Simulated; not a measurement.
# EuPdH3 (Pm-3m): Yb in place of Pd

Aim: put Yb in place of Pd into a supercell of EuPdH3 (Pm-3m) with 20 atoms, relax the atoms and find what it costs and how the neighbours respond.

Program: an electronic-structure code. Level of theory: DFT PBE, scalar-relativistic, plane waves, PAW. These are calculated values, not measurements.

1 further run of the same task is left out (set aside as unsound or not needed).

**1. Starting point**

The cell holds 20 atoms (Eu4H12Pd3Yb): a = 6.591 Å, b = 6.591 Å, c = 6.591 Å, α = 109.47°, β = 109.47°, γ = 109.47°.

The coordinates of this cell stand in the input of its own run.

The host was relaxed before at PBE: a = 3.806 Å, b = 3.806 Å, c = 3.806 Å, α = 90.00°, β = 90.00°, γ = 90.00° (conventional cell), 11.023 Å³/atom.

Places, in fractions of the supercell: Yb in place of Pd at (0.000, 0.000, 0.000). The start keeps the symmetry of the ideal site.

**2. The perfect crystal in the supercell of 20 atoms**

The input, input.yaml:

```yaml
crystal:
  lattice:
    - [-3.8055552489, 3.8055552489, 3.8055552489]
    - [3.8055552489, -3.8055552489, 3.8055552489]
    - [3.8055552489, 3.8055552489, -3.8055552489]
  atoms:
    - { symbol: Eu, position: [0.5, 0.5, 0.5], spin: 7.31 }
    - { symbol: Eu, position: [0.0, 0.0, 0.5], spin: 7.31 }
    - { symbol: Eu, position: [0.0, 0.5, 0.0], spin: 7.31 }
    - { symbol: Eu, position: [0.5, 0.0, 0.0], spin: 7.31 }
    - { symbol: H, position: [0.0, 0.25, 0.25] }
    - { symbol: H, position: [0.5, 0.75, 0.25] }
    - { symbol: H, position: [0.5, 0.25, 0.75] }
    - { symbol: H, position: [0.0, 0.75, 0.75] }
    - { symbol: H, position: [0.25, 0.5, 0.75] }
    - { symbol: H, position: [0.75, 0.0, 0.75] }
    - { symbol: H, position: [0.75, 0.5, 0.25] }
    - { symbol: H, position: [0.25, 0.0, 0.25] }
    - { symbol: H, position: [0.75, 0.75, 0.0] }
    - { symbol: H, position: [0.25, 0.25, 0.0] }
    - { symbol: H, position: [0.25, 0.75, 0.5] }
    - { symbol: H, position: [0.75, 0.25, 0.5] }
    - { symbol: Pd, position: [0.0, 0.0, 0.0] }
    - { symbol: Pd, position: [0.5, 0.5, 0.0] }
    - { symbol: Pd, position: [0.5, 0.0, 0.5] }
    - { symbol: Pd, position: [0.0, 0.5, 0.5] }
basis:
  ecutwfc: 420
  xc_grid: 2
kpoints:
  mp_grid: { grid: [4, 4, 4], shift: [0.5, 0.5, 0.5] }
hamiltonian:
  xc: pbe
scf:
  occupations: { method: gaussian, width: 0.05 }
  lower_state_search: "off"
output:
  forces: true
  stress: true
  eigenvalues: true
  populations: true
  hubbard: { sites: [{ species: Eu, l: f }] }
magnetization:
  spin_polarized: true
```

Run with:

```console
$ dft run input.yaml --threads 8 --pin off --max-ram 14336MiB --backend cpu --events-out ev --progress --plain --runs-dir out
```

The program printed:

```text
Warning: RAYON_NUM_THREADS=8 ignored (pool sized by the plan → 8); use --threads N
Eu: projections on atomic orbitals take those of the free atom [Kr 4d10] 4f7 5s2 5p6 5d0 6s2, of charge +0.00 (hamiltonian.pseudopotentials.projection_atoms); the dataset's partial waves leave at most 1.0e-3 of an orbital's norm unspanned inside its sphere
Engine: dft, x86_64-unknown-linux-gnu
Pseudopotentials: kind: paw
Pseudopotential: Eu, paw, valence charge 17, recommended cutoff 420 eV (normal), Eu.paw
Pseudopotential: H, paw, valence charge 1, recommended cutoff 420 eV (normal), H.paw
Pseudopotential: Pd, paw, valence charge 18, recommended cutoff 420 eV (normal), Pd.paw
Functional definition: PBE
  parameter kappa = 0.804
  parameter beta = 0.06672455060314922
  exchange = pbe_x(kappa = kappa, mu = beta*pi^2/3)
  correlation = pbe_c(beta = beta)
Crystal: 20 atoms, lattice volume = 220.452 Å³
Basis set: ecut = 420 eV, 4213 PW (Γ), exchange–correlation on 90×90×90 points (8 copies of the dense FFT grid, shifted against one another)
Bands: 111, of which v1, the nominal top of the filled ones, is band 76 counted from 1 (75 counted from 0)
Symmetry: 192 space group operations
Space group: Pm-3m (ITA 221), of the structure as read, at distance tolerance 6.0e-5 Å
Magnetic group: BNS 221.92 (UNI 1594), of the structure as read, at distance tolerance 6.0e-5 Å
k-points: 6 of 64
Non-local potential: Eu, projectors of the file, l = 0: 3, l = 1: 2, l = 2: 2, l = 3: 3
Non-local potential: H, projectors of the file, l = 0: 2, l = 1: 1
Non-local potential: Pd, projectors of the file, l = 0: 2, l = 1: 2, l = 2: 2, l = 3: 1
PAW form: soft (Blöchl's): semilocal exchange-correlation on the pseudo side does not see the compensation charge
PAW one-centre angular grid: Eu, 590 points (default); XC on 64 Gauss nodes
PAW one-centre angular grid: H, 110 points (default); XC on 64 Gauss nodes
PAW one-centre angular grid: Pd, 590 points (default); XC on 64 Gauss nodes
Initial density: superposition of atomic densities (chi_scale 0.1, normalization cell)
Starting moments: Σ|m| = 29.24 μB on 4 of 20 sites
Initial wavefunctions: pseudopotential atomic-orbital guess
Functional: x = pbe(κ = 0.804, μ = 0.2195149727645171), c = pbe(β = 0.06672455060314922)
SCF iter   1: F=—  HF=-63170.078239 eV  |F-HF|=—  |Δ(HF+E_count)|=         —  Δρ=2.86e-1 (↑2.86e-1 ↓2.00e-1)  dr2=1.90e2  dr2_m=9.54e1  M=30.221 μB ∫|m|=31.145 μB  β_m=1.00  ethr=3.10e-3  ⟨swp⟩=5.8  Hψ=4558  notcnv=0  defer=28
preconditioner: auto → Kerker (q_TF=auto, 2.564 Å⁻¹)  [metal: Δε(μ)=0.014 eV  Ē_g=9.016 eV  σ=0.050 eV  W_gap=0.16  n_scr=54 (ndim 8)  ℏωp=26.5 eV  f_vac=0.000  D(μ)=18.89/eV (n_scr^D=224)]
spin=Collinear: Kerker preconditioning applied to the charge; magnetization (m = ρ↑ − ρ↓) channel mixes plain (no charge-response kernel on spin).
SCF iter   2: F=—  HF=-63134.893392 eV  |F-HF|=—  |Δ(HF+E_count)|=    3.52e1  Δρ=5.12e-2 (↑2.41e-2 ↓5.12e-2)  dr2=7.16e0  dr2_m=1.32e0  M=26.937 μB ∫|m|=27.836 μB  β_m=1.00  ethr=3.10e-3  ⟨swp⟩=3.8  Hψ=3465  notcnv=0  defer=172
preconditioner: auto → Resta (q_TF=auto, 2.564 Å⁻¹)  ε∞=8.3  [insulator: Δε(μ)=0.135 eV  Ē_g=9.788 eV  σ=0.050 eV  W_gap=0.59  n_scr=54 (ndim 8)  ℏωp=26.5 eV  f_vac=0.000  D(μ)=45.75/eV (n_scr^D=886)  ε∞_Penn≈8.3]
spin=Collinear: Resta preconditioning applied to the charge; magnetization (m = ρ↑ − ρ↓) channel mixes plain (no charge-response kernel on spin).
SCF iter   3: F=—  HF=-63142.148868 eV  |F-HF|=—  |Δ(HF+E_count)|=    7.26e0  Δρ=5.82e-2 (↑5.82e-2 ↓2.17e-2)  dr2=5.78e0  dr2_m=2.41e0  M=28.701 μB ∫|m|=29.077 μB  β_m=1.00  ethr=3.10e-3  ⟨swp⟩=2.7  Hψ=2411  notcnv=0  defer=178
SCF iter   4: F=—  HF=-63148.726384 eV  |F-HF|=—  |Δ(HF+E_count)|=    6.58e0  Δρ=2.32e-2 (↑2.32e-2 ↓1.20e-2)  dr2=1.81e0  dr2_m=1.59e-1  M=28.252 μB ∫|m|=28.593 μB  β_m=1.00  ethr=3.10e-3  ⟨swp⟩=3.2  Hψ=2463  notcnv=0  defer=192
SCF iter   5: F=—  HF=-63153.744324 eV  |F-HF|=—  |Δ(HF+E_count)|=    5.02e0  Δρ=6.87e-2 (↑6.87e-2 ↓7.87e-3)  dr2=1.02e1  dr2_m=2.39e0  M=26.937 μB ∫|m|=27.170 μB  β_m=0.30  ethr=1.19e-3  ⟨swp⟩=4.1  Hψ=3052  notcnv=0  defer=199
SCF iter   6: F=—  HF=-63155.390436 eV  |F-HF|=—  |Δ(HF+E_count)|=    1.65e0  Δρ=6.93e-3 (↑6.93e-3 ↓4.84e-3)  dr2=6.74e-2  dr2_m=5.44e-2  M=27.429 μB ∫|m|=28.055 μB  β_m=1.00  ethr=1.19e-3  ⟨swp⟩=4.0  Hψ=2653  notcnv=0  defer=183
SCF iter   7: F=—  HF=-63156.735055 eV  |F-HF|=—  |Δ(HF+E_count)|=    1.34e0  Δρ=2.39e-3 (↑2.20e-3 ↓2.39e-3)  dr2=2.58e-2  dr2_m=5.75e-3  M=27.107 μB ∫|m|=27.946 μB  β_m=0.30  ethr=4.43e-5  ⟨swp⟩=2.8  Hψ=2341  notcnv=0  defer=181
SCF iter   8: F=—  HF=-63157.705964 eV  |F-HF|=—  |Δ(HF+E_count)|=   9.71e-1  Δρ=2.46e-2 (↑2.46e-2 ↓1.99e-3)  dr2=1.37e0  dr2_m=2.79e-1  M=26.938 μB ∫|m|=27.472 μB  β_m=0.30  ethr=1.70e-5  ⟨swp⟩=3.9  Hψ=2662  notcnv=0  defer=185
SCF iter   9: F=—  HF=-63157.900074 eV  |F-HF|=—  |Δ(HF+E_count)|=   1.94e-1  Δρ=3.62e-3 (↑3.62e-3 ↓2.68e-3)  dr2=7.01e-2  dr2_m=3.31e-3  M=26.983 μB ∫|m|=27.848 μB  β_m=1.00  ethr=1.70e-5  ⟨swp⟩=3.4  Hψ=2597  notcnv=0  defer=202
SCF iter  10: F=—  HF=-63158.093148 eV  |F-HF|=—  |Δ(HF+E_count)|=   1.93e-1  Δρ=4.06e-3 (↑4.06e-3 ↓2.09e-3)  dr2=1.21e-2  dr2_m=1.86e-2  M=27.173 μB ∫|m|=28.012 μB  β_m=1.00  ethr=1.70e-5  ⟨swp⟩=2.4  Hψ=2203  notcnv=0  defer=201
[... 2 lines left out ...]
SCF iter  13: F=—  HF=-63158.246880 eV  |F-HF|=—  |Δ(HF+E_count)|=   2.40e-2  Δρ=2.50e-4 (↑1.78e-4 ↓2.50e-4)  dr2=1.26e-4  dr2_m=6.38e-5  M=27.080 μB ∫|m|=27.958 μB  β_m=1.00  ethr=5.13e-6  ⟨swp⟩=2.5  Hψ=1841  notcnv=0  defer=201
SCF iter  14: F=—  HF=-63158.261351 eV  |F-HF|=—  |Δ(HF+E_count)|=   1.45e-2  Δρ=4.20e-4 (↑4.20e-4 ↓6.62e-5)  dr2=3.60e-4  dr2_m=9.68e-5  M=27.095 μB ∫|m|=27.972 μB  β_m=1.00  ethr=8.30e-8  ⟨swp⟩=2.3  Hψ=1874  notcnv=0  defer=201
SCF iter  15: F=—  HF=-63158.269276 eV  |F-HF|=—  |Δ(HF+E_count)|=   7.92e-3  Δρ=1.01e-4 (↑1.01e-4 ↓8.30e-5)  dr2=5.08e-5  dr2_m=4.55e-6  M=27.087 μB ∫|m|=27.967 μB  β_m=0.30  ethr=8.30e-8  ⟨swp⟩=2.0  Hψ=1769  notcnv=0  defer=201
Mixer restart at iter 15: flushing history
spin-set hold released at iteration 15 (settled: charge residual and site-moment steps within their bounds): the magnetisation degrees of freedom join the quasi-Newton model from the next iteration; the mixer history was flushed
SCF iter  16: F=—  HF=-63158.273452 eV  |F-HF|=—  |Δ(HF+E_count)|=   4.18e-3  Δρ=1.40e-4 (↑1.40e-4 ↓1.09e-4)  dr2=1.03e-5  dr2_m=2.99e-5  M=27.080 μB ∫|m|=27.963 μB  β_m=0.59  ethr=3.35e-8  ⟨swp⟩=2.0  Hψ=1809  notcnv=0  defer=201
SCF iter  17: F=—  HF=-63158.277851 eV  |F-HF|=—  |Δ(HF+E_count)|=   4.40e-3  Δρ=1.30e-3 (↑1.30e-3 ↓2.92e-4)  dr2=4.72e-3  dr2_m=7.76e-4  M=27.125 μB ∫|m|=27.995 μB  β_m=0.39  ethr=6.77e-9  ⟨swp⟩=3.2  Hψ=2755  notcnv=0  defer=201
SCF iter  18: F=—  HF=-63158.277496 eV  |F-HF|=—  |Δ(HF+E_count)|=   3.55e-4  Δρ=2.34e-4 (↑2.34e-4 ↓8.95e-5)  dr2=6.56e-5  dr2_m=4.90e-5  M=27.074 μB ∫|m|=27.961 μB  β_m=0.69  ethr=6.77e-9  ⟨swp⟩=3.0  Hψ=2631  notcnv=0  defer=201
SCF iter  19: F=—  HF=-63158.277503 eV  |F-HF|=—  |Δ(HF+E_count)|=   7.81e-6  Δρ=2.14e-4 (↑2.14e-4 ↓5.17e-5)  dr2=9.22e-5  dr2_m=2.90e-5  M=27.073 μB ∫|m|=27.961 μB  β_m=0.69  ethr=6.77e-9  ⟨swp⟩=2.0  Hψ=1334  notcnv=0  defer=201
SCF iter  20: F=—  HF=-63158.277497 eV  |F-HF|=—  |Δ(HF+E_count)|=   6.43e-6  Δρ=1.23e-5 (↑1.23e-5 ↓6.08e-6)  dr2=4.62e-7  dr2_m=1.03e-7  M=27.078 μB ∫|m|=27.964 μB  β_m=0.59  ethr=6.77e-9  ⟨swp⟩=2.0  Hψ=1527  notcnv=0  defer=201
SCF iter  21: F=-63158.277497 eV  HF=-63158.277497 eV  |F-HF|=4.95e-9  |Δ(HF+E_count)|=   2.41e-8  Δρ=2.66e-6 (↑2.66e-6 ↓9.83e-7)  dr2=1.39e-8  dr2_m=4.78e-9  M=27.079 μB ∫|m|=27.965 μB  ethr=6.58e-11  ⟨swp⟩=11.2  Hψ=7014  notcnv=0
SCF 1 converged in 21 iterations: F = -63158.277497 eV  dr2 = 1.39e-8
SCF converged after 21 iterations
Magnetization: 27.0785 μB (89.5393 up, 62.4607 down)
Absolute magnetization: 27.9648 μB (∫|ρ↑−ρ↓|, with the PAW one-centre terms)
Spin contamination: 0.3866 ħ² per cell (⟨S²⟩ above its minimum at these occupations)
Per-site moments (μB) at R_I (Å): [(6.640250828041234, 1.1100102431043655), (6.640250828041236, 1.1100102431043655), (6.640250828041234, 1.1100102431043655), (6.640250828041236, 1.1100102431043655), (-0.01652177373286522, 0.784895770085625), (-0.016521773732865185, 0.784895770085625), (-0.01652177373286518, 0.784895770085625), (-0.01652177373286524, 0.7848957700856249), (-0.016521773732865536, 0.784895770085625), (-0.016521773732865633, 0.7848957700856249), (-0.01652177373286559, 0.784895770085625), (-0.016521773732865706, 0.784895770085625), (-0.016521773732865494, 0.7848957700856249), (-0.016521773732865064, 0.784895770085625), (-0.016521773732865234, 0.784895770085625), (-0.016521773732865574, 0.784895770085625), (-0.04780567040385764, 0.7848957700856249), (-0.0478056704038568, 0.784895770085625), (-0.04780567040385616, 0.784895770085625), (-0.047805670403856526, 0.784895770085625)]
Free energy (F): -63158.277497 eV
Harris-Foulkes:  -63158.277497 eV  (|F-HF|=4.95e-9)
Internal energy: -63158.265695 eV  (E = F + TS)
E sigma→0 (E₀):  -63158.271596 eV
Entropy (-TS):   -0.011802 eV (-0.590 meV/atom)
Fermi energy:    13.333548 eV
--- Per-component energies (eV) ---
  E_band       = -893.713772
  E_kinetic    = 3633.006749
  E_local      = -16734.158079  (includes V_loc(G=0)·N_el)
  E_nonlocal   = 2760.419013
  E_hartree    = 6730.756771
  E_xc         = -1502.582279
  E_vxc        = -1812.434965  (∫ρ·V_xc dr)
  E_paw        = -40550.442317  (= ΣΔE_a)
  E_vpaw       = -2202.049605  (= ΣTr[D̂ρ^β])
  E_aug_tail   = -0.012160  (compensation charges beyond the density's cutoff)
  E_ewald      = -17495.253393
  E_smearing   = -0.011802  (= −TS)
  E_closure    = 0.000000  (closes the sum)
  Σ components = -63158.277497   (vs F -63158.277497, Δ=0.00e0)
--- Forces (eV/Å), atoms counted from 1 ---
  atom   1  Eu     0.00000000     0.00000000    -0.00000000
  atom   2  Eu     0.00000000    -0.00000000     0.00000000
  atom   3  Eu     0.00000000     0.00000000     0.00000000
  atom   4  Eu     0.00000000     0.00000000     0.00000000
  atom   5  H     -0.00000000     0.00000000     0.00000000
  atom   6  H      0.00000000     0.00000000     0.00000000
  atom   7  H      0.00000000     0.00000000     0.00000000
  atom   8  H     -0.00000000     0.00000000     0.00000000
  atom   9  H     -0.00000000    -0.00000000     0.00000000
  atom  10  H      0.00000000    -0.00000000     0.00000000
  atom  11  H     -0.00000000    -0.00000000     0.00000000
  atom  12  H      0.00000000     0.00000000    -0.00000000
  atom  13  H     -0.00000000     0.00000000     0.00000000
  atom  14  H     -0.00000000     0.00000000     0.00000000
  atom  15  H      0.00000000    -0.00000000     0.00000000
  atom  16  H      0.00000000     0.00000000    -0.00000000
  atom  17  Pd     0.00000000    -0.00000000     0.00000000
  atom  18  Pd     0.00000000    -0.00000000     0.00000000
  atom  19  Pd     0.00000000     0.00000000     0.00000000
  atom  20  Pd     0.00000000    -0.00000000    -0.00000000
  max |Σ_I F_I| component: 1.93e-27 eV/Å
--- Stress (GPa, compression-positive) ---
       -0.010109       0.000000      -0.000000
        0.000000      -0.010109       0.000000
        0.000000      -0.000000      -0.010109
  P = ⅓ Tr σ = -0.0101 GPa (-0.101 kbar)
--- Band table (eV; the first three rows and the last of 12) ---
  k-point 0 ↑: bands = ["-71.5346", "-71.5343", "-71.5343", "-71.5343", "-37.2801", "-37.2801", "-37.2801", "-37.2801", "-37.2801", "-37.2801", "-37.2755", "-37.2755", "-37.2755", "-37.2750", "-37.2750", "-37.2750", "-27.9827", "-27.9603", "-27.9603", "-27.9603", "-6.9022", "-6.9022", "-6.9022", "-6.8900", "-6.8900", "-6.8900", "-6.7010", "-6.6814", "-6.6814", "-6.6369", "-6.6369", "-6.6369", "5.0182", "6.4078", "6.4078", "6.4078", "6.9345", "6.9345", "7.9631", "7.9631", "7.9631", "8.2798", "8.2798", "8.2798", "9.5181", "9.5181", "9.5181", "9.9073", "9.9073", "9.9073", "9.9699", "9.9699", "9.9699", "10.2156", "10.2156", "10.2968", "11.2954", "11.2954", "11.2954", "11.9516", "11.9516", "11.9516", "13.0273", "13.0338", "13.0338", "13.0495", "13.0495", "13.0495", "13.0516", "13.0516", "13.0516", "13.0616", "13.0616", "13.0616", "13.0760", "13.1060", "13.1060", "13.1559", "13.1559", "13.1559", "13.1578", "13.1578", "13.1578", "13.1669", "13.1973", "13.1973", "13.1973", "13.2116", "13.2116", "13.2116", "13.9451", "13.9451", "15.1450", "15.1450", "15.1450", "15.5558", "16.4261", "16.4261", "16.4261", "16.4453", "16.4453", "17.1393", "17.1393", "17.1393", "18.5011", "18.5011", "18.5011", "18.5536", "18.5536", "18.5584", "18.5584"]
[... 3 lines left out ...]
--- Löwdin populations: 20 sites ---
  site symbol       q [e]    m [muB]
     0     Eu     17.0435     6.8909
     1     Eu     17.0435     6.8909
     2     Eu     17.0435     6.8909
     3     Eu     17.0435     6.8909
     4      H      1.1881    -0.0272
     5      H      1.1881    -0.0272
     6      H      1.1881    -0.0272
     7      H      1.1881    -0.0272
     8      H      1.1881    -0.0272
     9      H      1.1881    -0.0272
    10      H      1.1881    -0.0272
    11      H      1.1881    -0.0272
    12      H      1.1881    -0.0272
    13      H      1.1881    -0.0272
    14      H      1.1881    -0.0272
    15      H      1.1881    -0.0272
    16     Pd     17.2438    -0.0414
    17     Pd     17.2438    -0.0414
    18     Pd     17.2438    -0.0414
    19     Pd     17.2438    -0.0414
  spilling = 0.003905 (of n_electrons = 152.000000)
--- Occupation matrices: 4 shells (Löwdin-built; ε = 2.00e-2, provisional) ---
  Eu0 f_4F: site group Oh (m-3m)
  Eu0 f_4F up     Tr n = 6.8217  λ = 0.961 0.961 0.961 0.984 0.984 0.984 0.987  [3× z(x2-y2) 0.33 (T2u 1.00) T2u(1.00) | 4× z3 0.25 (T1u 0.75) T1u(0.75)]
  Eu0 f_4F dn     Tr n = 0.0348  λ = 0.003 0.003 0.003 0.003 0.007 0.007 0.007  [7× z3 0.14 (T1u 0.43) T1u(0.43)]
  Eu1 f_4F: site group Oh (m-3m)
  Eu1 f_4F up     Tr n = 6.8217  λ = 0.961 0.961 0.961 0.984 0.984 0.984 0.987  [3× z(x2-y2) 0.33 (T2u 1.00) T2u(1.00) | 4× z3 0.25 (T1u 0.75) T1u(0.75)]
  Eu1 f_4F dn     Tr n = 0.0348  λ = 0.003 0.003 0.003 0.003 0.007 0.007 0.007  [7× z3 0.14 (T1u 0.43) T1u(0.43)]
  Eu2 f_4F: site group Oh (m-3m)
  Eu2 f_4F up     Tr n = 6.8217  λ = 0.961 0.961 0.961 0.984 0.984 0.984 0.987  [3× z(x2-y2) 0.33 (T2u 1.00) T2u(1.00) | 4× z3 0.25 (T1u 0.75) T1u(0.75)]
  Eu2 f_4F dn     Tr n = 0.0348  λ = 0.003 0.003 0.003 0.003 0.007 0.007 0.007  [7× z3 0.14 (T1u 0.43) T1u(0.43)]
  Eu3 f_4F: site group Oh (m-3m)
  Eu3 f_4F up     Tr n = 6.8217  λ = 0.961 0.961 0.961 0.984 0.984 0.984 0.987  [3× z(x2-y2) 0.33 (T2u 1.00) T2u(1.00) | 4× z3 0.25 (T1u 0.75) T1u(0.75)]
  Eu3 f_4F dn     Tr n = 0.0348  λ = 0.003 0.003 0.003 0.003 0.007 0.007 0.007  [7× z3 0.14 (T1u 0.43) T1u(0.43)]
  Tr n, λ and their labels are of the run-group-symmetrised matrices; stabiliser: 192 of 384 elements of G0×{1,Θ} (closed), max defect 4.8e-15 at τ = 4.2e-3
```

Run time: 5.1 s. Hardware: 8 threads of Intel Xeon Platinum 8375C at 2.90GHz (Ice Lake), shared host; peak memory 1.2 GiB.

Read off: volume 11.023 Å³/atom, pressure -0.01 GPa, no gap, spin moments in the atoms' spheres Eu 6.64 μB.

(Continued in part 2 of 3.)
